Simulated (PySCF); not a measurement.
# BClF2 (chlorodifluoroborane): levels of theory compared

Wanted: a comparison of 6 runs (M06-2X/aug-cc-pVDZ, PBE/aug-cc-pVDZ, TPSS/aug-cc-pVDZ, r2SCAN/aug-cc-pVDZ, wB97M-V/aug-cc-pVDZ, wB97X/aug-cc-pVDZ) of BClF2 (chlorodifluoroborane). 

Program for the calculation: PySCF 2.14.0.

1 further run of the same task is left out (set aside as unsound or not needed). Runs told in other sessions of the task aren't counted.

### 1 Starting point

BClF2 has 4 atoms, charge 0, and is taken as a singlet. As SMILES, `FB(F)Cl`. The shape is that of a PBE0-D4/def2-TZVP optimisation.

Bond lengths: F1–B2 1.310 Å, B2–F3 1.310 Å, B2–Cl4 1.740 Å. Angles: F1–B2–F3 119.0°, F1–B2–Cl4 120.5°, F3–B2–Cl4 120.5°.

### 2 A single-point energy at M06-2X/aug-cc-pVDZ (run 1)

The input, job.py:

```python
from pyscf import gto, dft

mol = gto.M(
    atom='''
F     -0.328245    -2.370283    -1.032357
B     -0.126801    -0.078046    -0.117163
F     -1.911647     1.568662    -0.600366
Cl     2.471573     0.765906     1.711525
''',
    basis='aug-cc-pvdz',
    charge=0,
    verbose=3,
    max_memory=1860,
    unit='bohr',
)

mf = dft.RKS(mol, xc='m06-2x')
mf.grids.level = 5
mf.conv_tol = 1e-10
mf.kernel()
if not mf.converged:
    mf = mf.newton().run(mf.mo_coeff, mf.mo_occ)

etot = mf.e_tot
print(f'total energy: {etot:.8f} hartree')
```

Command:

```
$ OMP_NUM_THREADS=1 python job.py
```

The log of the run:

```text
converged SCF energy = -684.840233940035
total energy: -684.84023394 hartree
```

Run time: 27 s. Hardware: 1 thread of Arm Neoverse V1, shared host; peak memory 0.53 GiB.

### 3 The energy at PBE/aug-cc-pVDZ (run 2)

The input, run.py:

```python
# FB(F)Cl
from pyscf import gto, dft

mol = gto.M(
    atom='F -0.173700 -1.254300 -0.546300; B -0.067100 -0.041300 -0.062000; F -1.011600 0.830100 -0.317700; Cl 1.307900 0.405300 0.905700',
    verbose=3,
    basis='aug-cc-pvdz',
    max_memory=1860,
)

mf = dft.RKS(mol, xc='pbe')
mf.grids.level = 5
mf.conv_tol = 1e-10
mf.kernel()
if not mf.converged:
    mf = mf.newton().run(mf.mo_coeff, mf.mo_occ)

energy = mf.e_tot
print(f'total energy: {energy:.8f} hartree')
```

Command:

```
$ OMP_NUM_THREADS=1 python run.py
```

The log of the run:

```text
converged SCF energy = -684.509361955025
total energy: -684.50936196 hartree
```

It took 14 s on 1 thread of Arm Neoverse V1, shared host; peak memory 0.48 GiB.

Runs 3 to 5 aren't shown in full; the table further down has their settings and results.

### 4 The energy at wB97X/aug-cc-pVDZ (run 6)

The input, start.xyz:

```xyz
4
BClF2
F     -0.173700    -1.254300    -0.546300
B     -0.067100    -0.041300    -0.062000
F     -1.011600     0.830100    -0.317700
Cl     1.307900     0.405300     0.905700
```

The input, calc.py:

```python
# FB(F)Cl
from pyscf import gto, dft

mol = gto.M(
    atom='start.xyz',
    verbose=4,
    basis='aug-cc-pvdz',
    charge=0,
    spin=0,
    max_memory=1860,
)

mf = dft.RKS(mol)
mf.xc = 'wb97x'
mf.grids.level = 5
mf.conv_tol = 1e-10
mf.kernel()
if not mf.converged:
    mf = mf.newton().run(mf.mo_coeff, mf.mo_occ)

e_final = mf.e_tot
print('E = %.10f Eh' % e_final)
```

Command:

```
$ OMP_NUM_THREADS=1 python calc.py
```

The log of the run:

```text
PySCF version 2.14.0

[INPUT] num. atoms = 4
[INPUT] num. electrons = 40
[INPUT] charge = 0
[INPUT] spin (= nelec alpha-beta = 2S) = 0
[INPUT] symmetry False subgroup None
[INPUT] Mole.unit = angstrom
[INPUT] Symbol           X                Y                Z      unit          X                Y                Z       unit  Magmom
[INPUT]  1 F     -0.173700000000  -1.254300000000  -0.546300000000 AA   -0.328245427837  -2.370283478042  -1.032357381850 Bohr   0.0
[INPUT]  2 B     -0.067100000000  -0.041300000000  -0.062000000000 AA   -0.126800622958  -0.078045688945  -0.117163019723 Bohr   0.0
[INPUT]  3 F     -1.011600000000   0.830100000000  -0.317700000000 AA   -1.911646947610   1.568661656001  -0.600365989774 Bohr   0.0
[INPUT]  4 Cl     1.307900000000   0.405300000000   0.905700000000 AA    2.471572798319   0.765905998286   1.711524951019 Bohr   0.0

nuclear repulsion = 142.136300820628
number of shells = 32
number of NR pGTOs = 155
number of NR cGTOs = 96
basis = aug-cc-pvdz
ecp = {}

******** <class 'pyscf.dft.rks.RKS'> ********
method = RKS
initial guess = minao
damping factor = 0
level_shift factor = 0
DIIS = <class 'pyscf.scf.diis.CDIIS'>
diis_start_cycle = 1
diis_space = 8
diis_damp = 0
SCF conv_tol = 1e-10
SCF conv_tol_grad = None
SCF max_cycles = 50
direct_scf = True
direct_scf_tol = 1e-13
XC library pyscf.dft.libxc version 7.0.0
    S. Lehtola, C. Steigemann, M. J.T. Oliveira, and M. A.L. Marques.,  SoftwareX 7, 1–5 (2018)
XC functionals = wb97x
radial grids:
    Treutler-Ahlrichs [JCP 102, 346 (1995); DOI:10.1063/1.469408] (M4) radial grids

becke partition: Becke, JCP 88, 2547 (1988); DOI:10.1063/1.454033
pruning grids: <function nwchem_prune>
grids dens level: 5
symmetrized grids: False
atomic radii adjust function: <function treutler_atomic_radii_adjust>
small_rho_cutoff = 0
Set gradient conv threshold to 1e-05
Initial guess from minao.
tot grids = 173968
init E= -685.330892349228
  HOMO = -0.444349456652073  LUMO = 0.0235646635925697  gap/eV = 12.73259
cycle= 1 E= -684.784596736302  delta_E= 0.546  |g|= 0.649  |ddm|= 2.15
  HOMO = -0.452664685524522  LUMO = 0.0356201733038084  gap/eV = 13.28691
cycle= 2 E= -684.806023114771  delta_E= -0.0214  |g|= 0.653  |ddm|= 0.853
  HOMO = -0.458110899668132  LUMO = 0.0505622995191555  gap/eV = 13.84170
cycle= 3 E= -684.872700864126  delta_E= -0.0667  |g|= 0.0505  |ddm|= 0.354
  HOMO = -0.459798943376159  LUMO = 0.0523135439383617  gap/eV = 13.93529
cycle= 4 E= -684.873221965783  delta_E= -0.000521  |g|= 0.0173  |ddm|= 0.0589
  HOMO = -0.457180711663831  LUMO = 0.0523198578107484  gap/eV = 13.86422
cycle= 5 E= -684.873310006996  delta_E= -8.8e-05  |g|= 0.00283  |ddm|= 0.0189
  HOMO = -0.457934046194818  LUMO = 0.0522704233361306  gap/eV = 13.88337
cycle= 6 E= -684.873312593157  delta_E= -2.59e-06  |g|= 0.000476  |ddm|= 0.00349
  HOMO = -0.457838213884269  LUMO = 0.0522700025206584  gap/eV = 13.88075
cycle= 7 E= -684.873312742726  delta_E= -1.5e-07  |g|= 0.000102  |ddm|= 0.000928
  HOMO = -0.457874621885119  LUMO = 0.0522677780760281  gap/eV = 13.88168
cycle= 8 E= -684.873312748805  delta_E= -6.08e-09  |g|= 3.11e-05  |ddm|= 0.000208
  HOMO = -0.457868490554829  LUMO = 0.0522688765858526  gap/eV = 13.88154
cycle= 9 E= -684.873312749299  delta_E= -4.94e-10  |g|= 1.13e-05  |ddm|= 5.31e-05
  HOMO = -0.457868935701246  LUMO = 0.0522688428108991  gap/eV = 13.88156
cycle= 10 E= -684.873312749341  delta_E= -4.23e-11  |g|= 7.08e-06  |ddm|= 1.52e-05
  HOMO = -0.457869645215925  LUMO = 0.0522687947543581  gap/eV = 13.88157
Extra cycle  E= -684.873312749345  delta_E= -4.09e-12  |g|= 7.54e-06  |ddm|= 8.41e-06
converged SCF energy = -684.873312749345
E = -684.8733127493 Eh
```

Run time: 21 s. Hardware: 1 thread of Arm Neoverse V1, shared host; peak memory 0.48 GiB.

### 5 The series

| run | level | nlc grid | energy (Eh) | dipole moment (D) | HOMO energy (eV) | LUMO energy (eV) | wall time |
| --- | --- | --- | --- | --- | --- | --- | --- |
| 1 | M06-2X/aug-cc-pVDZ | – | -684.840234 | 0.19 | -11.32 | -0.11 | 27 s |
| 2 | PBE/aug-cc-pVDZ | – | -684.509362 | 0.17 | -8.41 | -1.38 | 14 s |
| 3 | TPSS/aug-cc-pVDZ | – | -684.961779 | 0.14 | -8.51 | -1.21 | 28 s |
| 4 | r2SCAN/aug-cc-pVDZ | – | -684.798021 | 0.15 | -8.79 | -0.91 | 27 s |
| 5 | wB97M-V/aug-cc-pVDZ | 1 | -684.854601 | 0.20 | -12.29 | 0.51 | 57 s |
| 6 | wB97X/aug-cc-pVDZ | – | -684.873313 | 0.17 | -12.46 | 1.42 | 21 s |

### 6 Results

```
            quantity          value
 run 6: total energy  -684.87331 Eh
run 6: dipole moment         0.17 D
  run 6: HOMO energy      -12.46 eV
  run 6: LUMO energy        1.42 eV
run 6: HOMO–LUMO gap       13.88 eV
```

**Reading.** The dipole moment (its size) runs from 0.14 D (TPSS/aug-cc-pVDZ) to 0.20 D (wB97M-V/aug-cc-pVDZ). The HOMO–LUMO gap runs from 7.03 eV (PBE/aug-cc-pVDZ) to 13.88 eV (wB97X/aug-cc-pVDZ). Totals of different functionals can't be ranked against each other. All runs together took 2.9 min, the longest 57 s.
